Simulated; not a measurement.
**Sc2CO: the effect of screening**

Crystal: Sc2CO.

```
CELL_PARAMETERS angstrom
1.62139 0.93611 5.29006
-1.62139 0.93611 5.29006
0.00000 -1.87222 5.29006
ATOMIC_POSITIONS crystal
Sc 0.75359 0.75359 0.75359
Sc 0.24641 0.24641 0.24641
O 0.00000 0.00000 0.00000
C 0.50000 0.50000 0.50000
```

The cell comes from a database or a generator and needn't be the stable form of this composition.

Alike in all runs:

* Program: an electronic-structure code
* Task: single point
* Functional: HSE06 form with a typed share of exact exchange
* Potentials or basis: built-in PAW
* Cutoff: 420 eV (not typed: the program's choice for these potentials)
* k mesh: 5 × 5 × 5
* Occupations: fermi-dirac, width 0.05 eV
* Spin: no spin polarisation
* Share of exact exchange: 0.25

| screening | gap on the mesh (eV) | pressure (GPa) | largest force (eV/Å) |
| --- | --- | --- | --- |
| 0.1 | 0.90 | -1.9 | 0.37 |
| 0.15 | ? | ? | ? |
| 0.2 | 0.62 | -1.8 | 0.36 |
| 0.3 | 0.43 | -1.7 | 0.32 |

Q: What does the run with screening 0.15 give?

A: gap on the mesh 0.75 eV; pressure -1.9 GPa; largest force 0.37 eV/Å.

Worked out: A straight line through the other rows of the gap on the mesh, of slope -2.35 eV per unit of screening, gives 0.77 eV, against the run's 0.75. A straight line through the other rows of the pressure, of slope 1 GPa per unit of screening, gives -1.9 GPa, against the run's -1.9. A straight line through the other rows of the largest force, of slope -0.25 eV/Å per unit of screening, gives 0.36 eV/Å, against the run's 0.37.

Caveats: all runs use coarse meshes; odd divisions of the mesh miss points on the zone boundary, where band edges often lie, so the gap on the mesh can be too wide; the PAW data sets come from PBE, with cores solved anew for the run's functional, which leaves a small shift of forces and pressure; the thresholds are loose for stress.

A k mesh can miss the band edges.

Cost: 4 timed runs behind this (inputs of 4 atoms) took 92 s to 1.9 min of wall time each, on 2 threads of AMD EPYC 7571. Launch command: `dft run input.yaml --threads 2 --pin off --max-ram 5632MiB --backend cpu --events-out ev --progress --plain --runs-dir out`. The hosts were shared, so the times are rough. The program was a development build.
